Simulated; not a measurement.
# SiAs+ (singlet): PBE, BLYP, r2SCAN, B97M-V, PBE0, B3LYP, wB97M-V, B2PLYP over vertical gaps between states, def2-QZVPP

How well do these functionals follow the top wave-function level for SiAs+ (singlet) over vertical gaps between states?

The runs use an electronic-structure code, Gaussian basis; def2-QZVPP, all electrons in the functionals, frozen cores in the correlation of double hybrids and RPA.

Plan: PBE, BLYP, r2SCAN, B97M-V, PBE0, B3LYP, wB97M-V, B2PLYP, at charge 1, singlet; charge 1, triplet.

4 further runs of the same task are left out: 4 set aside as unsound or not needed.

### 1 What is computed

The geometry is a PBE0/def2-TZVP stationary point (not a proven minimum). No spin-orbit coupling is included. The filled d shell of As may be among the frozen orbitals whatever the setting's name suggests; the logs give the count.

2 atoms, charge 1, spin multiplicity 1.

Atoms are counted from 1 here; the program's logs count them from 0.

Bond lengths: Si1–As2 2.340 Å.

No dispersion term is added; B97M-V, wB97M-V hold VV10 nonlocal correlation. B3LYP takes the VWN-RPA correlation.

The geometry shown and the zero of energy belong to the point charge 1, singlet. The yardstick, RCCSD(T), and other wave-function levels (R restricted, U unrestricted, valence and pair active spaces) come from earlier runs.

### 2 PBE, charge 1, singlet

Input file in.yaml:

```yaml
crystal:
  periodic: [false, false, false]
  atoms:
    - {symbol: Si, position_ang: [0.000000, 0.000000, 0.000000]}
    - {symbol: As, position_ang: [0.000000, 0.000000, 2.339600]}
basis:
  gaussian: {orbitals: "def2-QZVPP.json"}
total_charge: 1
magnetization: {spin_polarized: true, initial_magnetization: 0}
hamiltonian: {xc: {name: PBE}}
output: {orbitals: {seedname: orbitals}}
```

Started as:

```bash
> dft run in.yaml --threads 1 --pin off --events-out ev --progress --plain --max-ram 2393MiB
```

Output:

```text
Functional definition: PBE
  name "PBE"
  cite "Perdew, Burke & Ernzerhof, Phys. Rev. Lett. 77, 3865 (1996) doi:10.1103/PhysRevLett.77.3865"
  parent pbe
  parameter kappa = 0.804
  parameter beta = 0.06672455060314922
  exchange = pbe_x(kappa = kappa, mu = beta*pi^2/3)
  correlation = pbe_c(beta = beta)
840 factors; their error is unknown
mean field evaluation 1: about -68694.7590 eV, gradient 1.5e1 eV
mean field evaluation 2: about -68691.9373 eV, gradient 2.4e1 eV
mean field evaluation 4: about -68695.8627 eV, gradient 6.9e0 eV
mean field evaluation 8: about -68696.0951 eV, gradient 4.5e0 eV
mean field evaluation 16: about -68696.1845 eV, gradient 1.6e-5 eV
mean field evaluation 32: about -68696.9491 eV, gradient 9.2e-6 eV
mean field evaluation 64: about -68696.1845 eV, gradient 7.0e-2 eV
mean field evaluation 96: about -68696.7037 eV, gradient 5.0e0 eV
mean field evaluation 128: about -68696.5712 eV, gradient 6.2e-1 eV
mean field evaluation 160: about -68696.5495 eV, gradient 6.1e0 eV
mean field -68696.94912146 eV, -2524.5663157490 hartree, gradient 3.7e-6 eV, S^2 1.005929; 15 other end points of the search recorded, 0 dependent functions left out
reference -68696.94915716 eV, -2524.5663170611 hartree; 23, 23 occupied and 136, 136 virtual orbitals, 840 factors
Total energy: -68696.94915716 eV, -2524.5663170611 hartree
```

Run time: 75 s. Hardware: 1 thread of Arm Neoverse N1, shared host; peak memory 0.36 GiB.

From the report: ⟨S²⟩ of the determinant 1.006 (pure singlet: 0.00). The determinant is far from a pure spin state, so its energy mixes those of several spin states (harmless only where they are near-degenerate, as at dissociation).

### 3 PBE, charge 1, triplet

in.yaml, as its differences from that of step 2:

```diff
@@ -8,3 +8,3 @@
 total_charge: 1
-magnetization: {spin_polarized: true, initial_magnetization: 0}
+magnetization: {spin_polarized: true, initial_magnetization: 2}
 hamiltonian: {xc: {name: PBE}}
```

Launched as before.

Output:

```text
Functional definition: PBE
  name "PBE"
  cite "Perdew, Burke & Ernzerhof, Phys. Rev. Lett. 77, 3865 (1996) doi:10.1103/PhysRevLett.77.3865"
  parent pbe
  parameter kappa = 0.804
  parameter beta = 0.06672455060314922
  exchange = pbe_x(kappa = kappa, mu = beta*pi^2/3)
  correlation = pbe_c(beta = beta)
840 factors; their error is unknown
mean field evaluation 1: about -68695.8545 eV, gradient 1.4e1 eV
mean field evaluation 2: about -68693.4666 eV, gradient 2.3e1 eV
mean field evaluation 4: about -68697.1724 eV, gradient 2.1e0 eV
mean field evaluation 8: about -68697.1943 eV, gradient 4.5e-2 eV
mean field evaluation 16: about -68697.1897 eV, gradient 1.4e-5 eV
mean field evaluation 32: about -68696.4520 eV, gradient 6.3e0 eV
mean field -68697.18965466 eV, -2524.5751551811 hartree, gradient 1.3e-5 eV, S^2 2.004686; 4 other end points of the search recorded, 0 dependent functions left out
reference -68697.18969213 eV, -2524.5751565580 hartree; 24, 22 occupied and 135, 137 virtual orbitals, 840 factors
Total energy: -68697.18969213 eV, -2524.5751565580 hartree
```

It took 17 s on 1 thread of Arm Neoverse N1, shared host; peak memory 0.29 GiB.

From the report: ⟨S²⟩ of the determinant 2.005 (pure triplet: 2.00).

From charge 1, singlet: -0.241 eV.

### 4 BLYP, charge 1, singlet

in.yaml, as its differences from that of step 3:

```diff
@@ -8,4 +8,3 @@
 total_charge: 1
-magnetization: {spin_polarized: true, initial_magnetization: 2}
-hamiltonian: {xc: {name: PBE}}
-output: {orbitals: {seedname: orbitals}}
+magnetization: {spin_polarized: true, initial_magnetization: 0}
+hamiltonian: {xc: {name: BLYP}}
```

Launched as before.

Output, shortened:

```text
Functional definition: BLYP
  name "BLYP"
  cite "Becke, Phys. Rev. A 38, 3098 (1988) doi:10.1103/PhysRevA.38.3098"
  cite "Lee, Yang & Parr, Phys. Rev. B 37, 785 (1988) doi:10.1103/PhysRevB.37.785"
[...]
840 factors; their error is unknown
[...]
mean field -68711.93363393 eV, -2525.1169864253 hartree, gradient 1.4e-6 eV, S^2 1.004109; 15 other end points of the search recorded, 0 dependent functions left out
reference -68711.93388922 eV, -2525.1169958073 hartree; 23, 23 occupied and 136, 136 virtual orbitals, 840 factors
Total energy: -68711.93388922 eV, -2525.1169958073 hartree
```

It took 75 s on 1 thread of Arm Neoverse N1, shared host; peak memory 0.35 GiB.

From the report: ⟨S²⟩ of the determinant 1.004 (pure singlet: 0.00). The determinant is far from a pure spin state, so its energy mixes those of several spin states (harmless only where they are near-degenerate, as at dissociation).

### 5 BLYP, charge 1, triplet

in.yaml, as its differences from that of step 4:

```diff
@@ -8,3 +8,3 @@
 total_charge: 1
-magnetization: {spin_polarized: true, initial_magnetization: 0}
+magnetization: {spin_polarized: true, initial_magnetization: 2}
 hamiltonian: {xc: {name: BLYP}}
```

Same command.

Output:

```text
Functional definition: BLYP
  name "BLYP"
  cite "Becke, Phys. Rev. A 38, 3098 (1988) doi:10.1103/PhysRevA.38.3098"
  cite "Lee, Yang & Parr, Phys. Rev. B 37, 785 (1988) doi:10.1103/PhysRevB.37.785"
  parameter beta = 0.0042
  parameter a = 0.04918
  parameter b = 0.132
  parameter c = 0.2533
  parameter d = 0.349
  exchange = b88_x(beta = beta)
  correlation = lyp_c(a = a, b = b, c = c, d = d)
840 factors; their error is unknown
mean field evaluation 1: about -68710.6066 eV, gradient 1.5e1 eV
mean field evaluation 2: about -68707.0006 eV, gradient 2.5e1 eV
mean field evaluation 4: about -68712.0918 eV, gradient 2.2e0 eV
mean field evaluation 8: about -68712.1134 eV, gradient 2.7e-2 eV
mean field evaluation 16: about -68712.1087 eV, gradient 1.4e-5 eV
mean field evaluation 32: about -68712.0097 eV, gradient 6.8e-1 eV
mean field -68712.10874264 eV, -2525.1234215520 hartree, gradient 1.4e-5 eV, S^2 2.002962; 4 other end points of the search recorded, 0 dependent functions left out
reference -68712.10899947 eV, -2525.1234309903 hartree; 24, 22 occupied and 135, 137 virtual orbitals, 840 factors
Total energy: -68712.10899947 eV, -2525.1234309903 hartree
```

Wall time 19 s (1 thread of Arm Neoverse N1, shared host); peak memory 0.29 GiB.

From the report: ⟨S²⟩ of the determinant 2.003 (pure triplet: 2.00).

From charge 1, singlet: -0.175 eV.

### 6 r2SCAN, charge 1, singlet

in.yaml, as its differences from that of step 5:

```diff
@@ -8,3 +8,3 @@
 total_charge: 1
-magnetization: {spin_polarized: true, initial_magnetization: 2}
-hamiltonian: {xc: {name: BLYP}}
+magnetization: {spin_polarized: true, initial_magnetization: 0}
+hamiltonian: {xc: {name: r2SCAN}}
```

Launched as before.

Output, shortened:

```text
Functional definition: r2SCAN
  name "r2SCAN"
  cite "Furness, Kaplan, Ning, Perdew & Sun, J. Phys. Chem. Lett. 11, 8208 (2020) doi:10.1021/acs.jpclett.0c02405"
  cite "Furness, Kaplan, Ning, Perdew & Sun, J. Phys. Chem. Lett. 11, 9248 (2020) doi:10.1021/acs.jpclett.0c03077"
  parent r2scan
[...]
840 factors; their error is unknown
[...]
mean field -68708.77963849 eV, -2525.0010792308 hartree, gradient 1.2e-5 eV, S^2 1.013286; 12 other end points of the search recorded, 0 dependent functions left out
reference -68708.77965368 eV, -2525.0010797891 hartree; 23, 23 occupied and 136, 136 virtual orbitals, 840 factors
Total energy: -68708.77965368 eV, -2525.0010797891 hartree
```

Run time: 2.7 min. Hardware: 1 thread of Arm Neoverse N1, shared host; peak memory 0.4 GiB.

From the report: ⟨S²⟩ of the determinant 1.013 (pure singlet: 0.00). The determinant is far from a pure spin state, so its energy mixes those of several spin states (harmless only where they are near-degenerate, as at dissociation).

### 7 r2SCAN, charge 1, triplet

in.yaml, as its differences from that of step 6:

```diff
@@ -8,3 +8,3 @@
 total_charge: 1
-magnetization: {spin_polarized: true, initial_magnetization: 0}
+magnetization: {spin_polarized: true, initial_magnetization: 2}
 hamiltonian: {xc: {name: r2SCAN}}
```

Launched as before.

Output:

```text
Functional definition: r2SCAN
  name "r2SCAN"
  cite "Furness, Kaplan, Ning, Perdew & Sun, J. Phys. Chem. Lett. 11, 8208 (2020) doi:10.1021/acs.jpclett.0c02405"
  cite "Furness, Kaplan, Ning, Perdew & Sun, J. Phys. Chem. Lett. 11, 9248 (2020) doi:10.1021/acs.jpclett.0c03077"
  parent r2scan
  parameter k0 = 0.174
  parameter k1 = 0.065
  parameter a1 = 4.9479
  exchange = r2scan_x(k0 = k0, k1 = k1, a1 = a1)
  correlation = r2scan_c
840 factors; their error is unknown
mean field evaluation 1: about -68707.8078 eV, gradient 1.4e1 eV
mean field evaluation 2: about -68705.8190 eV, gradient 2.2e1 eV
mean field evaluation 4: about -68708.9386 eV, gradient 1.9e0 eV
mean field evaluation 8: about -68708.9585 eV, gradient 4.2e-2 eV
mean field evaluation 16: about -68708.9539 eV, gradient 9.2e-5 eV
mean field evaluation 32: about -68708.4779 eV, gradient 4.0e-5 eV
mean field -68708.95387509 eV, -2525.0074823079 hartree, gradient 7.2e-6 eV, S^2 2.008715; 6 other end points of the search recorded, 0 dependent functions left out
reference -68708.95389047 eV, -2525.0074828731 hartree; 24, 22 occupied and 135, 137 virtual orbitals, 840 factors
Total energy: -68708.95389047 eV, -2525.0074828731 hartree
```

It took 67 s on 1 thread of Arm Neoverse N1, shared host; peak memory 0.36 GiB.

From the report: ⟨S²⟩ of the determinant 2.009 (pure triplet: 2.00).

From charge 1, singlet: -0.174 eV.

### 8 B97M-V, charge 1, singlet

in.yaml, as its differences from that of step 7:

```diff
@@ -8,3 +8,3 @@
 total_charge: 1
-magnetization: {spin_polarized: true, initial_magnetization: 2}
-hamiltonian: {xc: {name: r2SCAN}}
+magnetization: {spin_polarized: true, initial_magnetization: 0}
+hamiltonian: {xc: {name: B97M-V}}
```

Same command.

Output, shortened:

```text
Functional definition: B97M-V
  name "B97M-V"
  cite "Mardirossian & Head-Gordon, J. Chem. Phys. 142, 074111 (2015) doi:10.1063/1.4907719"
  cite "Becke, J. Chem. Phys. 107, 8554 (1997) doi:10.1063/1.475007"
  cite "Vydrov & Van Voorhis, J. Chem. Phys. 133, 244103 (2010) doi:10.1063/1.3521275"
  # Of w^i u^j: cxij and so on, Table III.
[...]
  gx(w, u) = cx00 + cx01*u + cx02*u^2 + (cx10 + cx11*u)*w
  gss(w, u) = css00 + css02*u^2 + css10*w + (css32*w^3 + css42*w^4)*u^2
  gos(w, u) = cos00 + cos01*u + cos03*u^3 + cos10*w + cos32*w^3*u^2
[...]
      + integral(e_c_pw_mod_opposite_spin*gos(b97_w_opposite, b97_u_opposite)) + vv10(b, c)
840 factors; their error is unknown
[...]
mean field -68696.44608620 eV, -2524.5478295442 hartree, gradient 2.2e-5 eV, S^2 1.008432; 12 other end points of the search recorded, 0 dependent functions left out
reference -68696.44613822 eV, -2524.5478314560 hartree; 23, 23 occupied and 136, 136 virtual orbitals, 840 factors
Total energy: -68696.44613822 eV, -2524.5478314560 hartree
```

Wall time 4.1 min (1 thread of Arm Neoverse N1, shared host); peak memory 0.47 GiB.

From the report: ⟨S²⟩ of the determinant 1.008 (pure singlet: 0.00). The determinant is far from a pure spin state, so its energy mixes those of several spin states (harmless only where they are near-degenerate, as at dissociation).

### 9 B97M-V, charge 1, triplet

in.yaml, as its differences from that of step 8:

```diff
@@ -8,3 +8,3 @@
 total_charge: 1
-magnetization: {spin_polarized: true, initial_magnetization: 0}
+magnetization: {spin_polarized: true, initial_magnetization: 2}
 hamiltonian: {xc: {name: B97M-V}}
```

Launched as before.

Output, shortened:

```text
Functional definition: B97M-V
  name "B97M-V"
  cite "Mardirossian & Head-Gordon, J. Chem. Phys. 142, 074111 (2015) doi:10.1063/1.4907719"
  cite "Becke, J. Chem. Phys. 107, 8554 (1997) doi:10.1063/1.475007"
  cite "Vydrov & Van Voorhis, J. Chem. Phys. 133, 244103 (2010) doi:10.1063/1.3521275"
  # Of w^i u^j: cxij and so on, Table III.
[...]
  gx(w, u) = cx00 + cx01*u + cx02*u^2 + (cx10 + cx11*u)*w
  gss(w, u) = css00 + css02*u^2 + css10*w + (css32*w^3 + css42*w^4)*u^2
  gos(w, u) = cos00 + cos01*u + cos03*u^3 + cos10*w + cos32*w^3*u^2
[...]
      + integral(e_c_pw_mod_opposite_spin*gos(b97_w_opposite, b97_u_opposite)) + vv10(b, c)
840 factors; their error is unknown
[...]
mean field -68696.70185802 eV, -2524.5572289853 hartree, gradient 2.2e-5 eV, S^2 2.006784; 4 other end points of the search recorded, 0 dependent functions left out
reference -68696.70191201 eV, -2524.5572309694 hartree; 24, 22 occupied and 135, 137 virtual orbitals, 840 factors
Total energy: -68696.70191201 eV, -2524.5572309694 hartree
```

It took 59 s on 1 thread of Arm Neoverse N1, shared host; peak memory 0.39 GiB.

From the report: ⟨S²⟩ of the determinant 2.007 (pure triplet: 2.00).

From charge 1, singlet: -0.256 eV.

### 10 PBE0, charge 1, singlet

in.yaml, as its differences from that of step 9:

```diff
@@ -8,3 +8,4 @@
 total_charge: 1
-magnetization: {spin_polarized: true, initial_magnetization: 2}
-hamiltonian: {xc: {name: B97M-V}}
+magnetization: {spin_polarized: true, initial_magnetization: 0}
+hamiltonian: {xc: {name: PBE0}}
+output: {orbitals: {seedname: orbitals}}
```

The command is unchanged.

Output, shortened:

```text
Functional definition: PBE0
  name "PBE0"
  cite "Adamo & Barone, J. Chem. Phys. 110, 6158 (1999) doi:10.1063/1.478522"
  cite "Perdew, Burke & Ernzerhof, Phys. Rev. Lett. 77, 3865 (1996) doi:10.1103/PhysRevLett.77.3865"
  parent pbe
[...]
929 factors; their error is unknown
[...]
mean field -68699.12552297 eV, -2524.6462970293 hartree, gradient 2.2e-5 eV, S^2 1.007895; 11 other end points of the search recorded, 0 dependent functions left out
reference -68699.12554988 eV, -2524.6462980184 hartree; 23, 23 occupied and 136, 136 virtual orbitals, 929 factors
Total energy: -68699.12554988 eV, -2524.6462980184 hartree
```

It took 98 s on 1 thread of Arm Neoverse N1, shared host; peak memory 0.49 GiB.

From the report: ⟨S²⟩ of the determinant 1.008 (pure singlet: 0.00). The determinant is far from a pure spin state, so its energy mixes those of several spin states (harmless only where they are near-degenerate, as at dissociation).

### 11 PBE0, charge 1, triplet

in.yaml, as its differences from that of step 10:

```diff
@@ -8,3 +8,3 @@
 total_charge: 1
-magnetization: {spin_polarized: true, initial_magnetization: 0}
+magnetization: {spin_polarized: true, initial_magnetization: 2}
 hamiltonian: {xc: {name: PBE0}}
```

Launched as before.

Output:

```text
Functional definition: PBE0
  name "PBE0"
  cite "Adamo & Barone, J. Chem. Phys. 110, 6158 (1999) doi:10.1063/1.478522"
  cite "Perdew, Burke & Ernzerhof, Phys. Rev. Lett. 77, 3865 (1996) doi:10.1103/PhysRevLett.77.3865"
  parent pbe
  parameter a = 0.25
  parameter kappa = 0.804
  parameter beta = 0.06672455060314922
  exchange = (1 - a)*pbe_x(kappa = kappa, mu = beta*pi^2/3) + a*exact_x
  correlation = pbe_c(beta = beta)
929 factors; their error is unknown
mean field evaluation 1: about -68698.3292 eV, gradient 1.2e1 eV
mean field evaluation 2: about -68698.1900 eV, gradient 1.5e1 eV
mean field evaluation 4: about -68699.2331 eV, gradient 9.2e-1 eV
mean field evaluation 8: about -68699.3816 eV, gradient 1.8e-2 eV
mean field evaluation 16: about -68699.3817 eV, gradient 2.2e-5 eV
mean field -68699.38165110 eV, -2524.6557095644 hartree, gradient 2.2e-5 eV, S^2 2.005813; 2 other end points of the search recorded, 0 dependent functions left out
reference -68699.38167933 eV, -2524.6557106021 hartree; 24, 22 occupied and 135, 137 virtual orbitals, 929 factors
Total energy: -68699.38167933 eV, -2524.6557106021 hartree
```

It took 15 s on 1 thread of Arm Neoverse N1, shared host; peak memory 0.35 GiB.

From the report: ⟨S²⟩ of the determinant 2.006 (pure triplet: 2.00).

From charge 1, singlet: -0.256 eV.

### 12 B3LYP, charge 1, singlet

in.yaml, as its differences from that of step 11:

```diff
@@ -8,4 +8,3 @@
 total_charge: 1
-magnetization: {spin_polarized: true, initial_magnetization: 2}
-hamiltonian: {xc: {name: PBE0}}
-output: {orbitals: {seedname: orbitals}}
+magnetization: {spin_polarized: true, initial_magnetization: 0}
+hamiltonian: {xc: {name: B3LYP}}
```

Launched as before.

Output, shortened:

```text
Functional definition: B3LYP
  name "B3LYP"
  cite "Stephens, Devlin, Chabalowski & Frisch, J. Phys. Chem. 98, 11623 (1994) doi:10.1021/j100096a001"
  cite "Becke, Phys. Rev. A 38, 3098 (1988) doi:10.1103/PhysRevA.38.3098"
  cite "Lee, Yang & Parr, Phys. Rev. B 37, 785 (1988) doi:10.1103/PhysRevB.37.785"
  cite "Vosko, Wilk & Nusair, Can. J. Phys. 58, 1200 (1980) doi:10.1139/p80-159"
[...]
897 factors; their error is unknown
[...]
mean field -68711.66517159 eV, -2525.1071206166 hartree, gradient 1.8e-5 eV, S^2 1.005154; 10 other end points of the search recorded, 0 dependent functions left out
reference -68711.66536359 eV, -2525.1071276722 hartree; 23, 23 occupied and 136, 136 virtual orbitals, 897 factors
Total energy: -68711.66536359 eV, -2525.1071276722 hartree
```

Wall time 98 s (1 thread of Arm Neoverse N1, shared host); peak memory 0.48 GiB.

From the report: ⟨S²⟩ of the determinant 1.005 (pure singlet: 0.00). The determinant is far from a pure spin state, so its energy mixes those of several spin states (harmless only where they are near-degenerate, as at dissociation).

### 13 B3LYP, charge 1, triplet

in.yaml, as its differences from that of step 12:

```diff
@@ -8,3 +8,3 @@
 total_charge: 1
-magnetization: {spin_polarized: true, initial_magnetization: 0}
+magnetization: {spin_polarized: true, initial_magnetization: 2}
 hamiltonian: {xc: {name: B3LYP}}
```

Launched as before.

Output, shortened:

```text
Functional definition: B3LYP
  name "B3LYP"
  cite "Stephens, Devlin, Chabalowski & Frisch, J. Phys. Chem. 98, 11623 (1994) doi:10.1021/j100096a001"
  cite "Becke, Phys. Rev. A 38, 3098 (1988) doi:10.1103/PhysRevA.38.3098"
  cite "Lee, Yang & Parr, Phys. Rev. B 37, 785 (1988) doi:10.1103/PhysRevB.37.785"
  cite "Vosko, Wilk & Nusair, Can. J. Phys. 58, 1200 (1980) doi:10.1139/p80-159"
[...]
897 factors; their error is unknown
[...]
mean field -68711.85901220 eV, -2525.1142441273 hartree, gradient 1.5e-5 eV, S^2 2.003537; 1 other end points of the search recorded, 0 dependent functions left out
reference -68711.85920518 eV, -2525.1142512193 hartree; 24, 22 occupied and 135, 137 virtual orbitals, 897 factors
Total energy: -68711.85920518 eV, -2525.1142512193 hartree
```

Run time: 14 s. Hardware: 1 thread of Arm Neoverse N1, shared host; peak memory 0.35 GiB.

From the report: ⟨S²⟩ of the determinant 2.004 (pure triplet: 2.00).

From charge 1, singlet: -0.194 eV.

### 14 wB97M-V, charge 1, singlet

in.yaml, as its differences from that of step 13:

```diff
@@ -8,3 +8,4 @@
 total_charge: 1
-magnetization: {spin_polarized: true, initial_magnetization: 2}
-hamiltonian: {xc: {name: B3LYP}}
+magnetization: {spin_polarized: true, initial_magnetization: 0}
+hamiltonian: {xc: {name: wB97M-V}}
+output: {orbitals: {seedname: orbitals}}
```

Launched as before.

Output, shortened:

```text
Functional definition: wB97M-V
  name "wB97M-V"
  cite "Mardirossian & Head-Gordon, J. Chem. Phys. 144, 214110 (2016) doi:10.1063/1.4952647"
  cite "Becke, J. Chem. Phys. 107, 8554 (1997) doi:10.1063/1.475007"
  cite "Vydrov & Van Voorhis, J. Chem. Phys. 133, 244103 (2010) doi:10.1063/1.3521275"
  # Of w^i u^j: cxij and so on, Table III.
[...]
  gx(w, u) = 1 - cx + cx01*u + cx10*w
  gss(w, u) = css00 + css04*u^4 + css10*w + css20*w^2 + css43*w^4*u^3
  gos(w, u) = cos00 + cos10*w + (cos20 + cos21*u)*w^2 + (cos60 + cos61*u)*w^6
[...]
      + integral(e_c_pw_mod_opposite_spin*gos(b97_w_opposite, b97_u_opposite)) + vv10(b, c)
872 factors; their error is unknown
147 factors; integrals over basis functions are off by at most 8.5e-5 eV
[...]
mean field -68706.11274700 eV, -2524.9030727764 hartree, gradient 3.1e-5 eV, S^2 1.003781; 8 other end points of the search recorded, 0 dependent functions left out
reference -68706.11278651 eV, -2524.9030742283 hartree; 23, 23 occupied and 136, 136 virtual orbitals, 872 factors
Total energy: -68706.11278651 eV, -2524.9030742283 hartree
```

Run time: 3 min. Hardware: 1 thread of Arm Neoverse N1, shared host; peak memory 0.6 GiB.

From the report: ⟨S²⟩ of the determinant 1.004 (pure singlet: 0.00). The determinant is far from a pure spin state, so its energy mixes those of several spin states (harmless only where they are near-degenerate, as at dissociation).

[end of part 1 of 2]
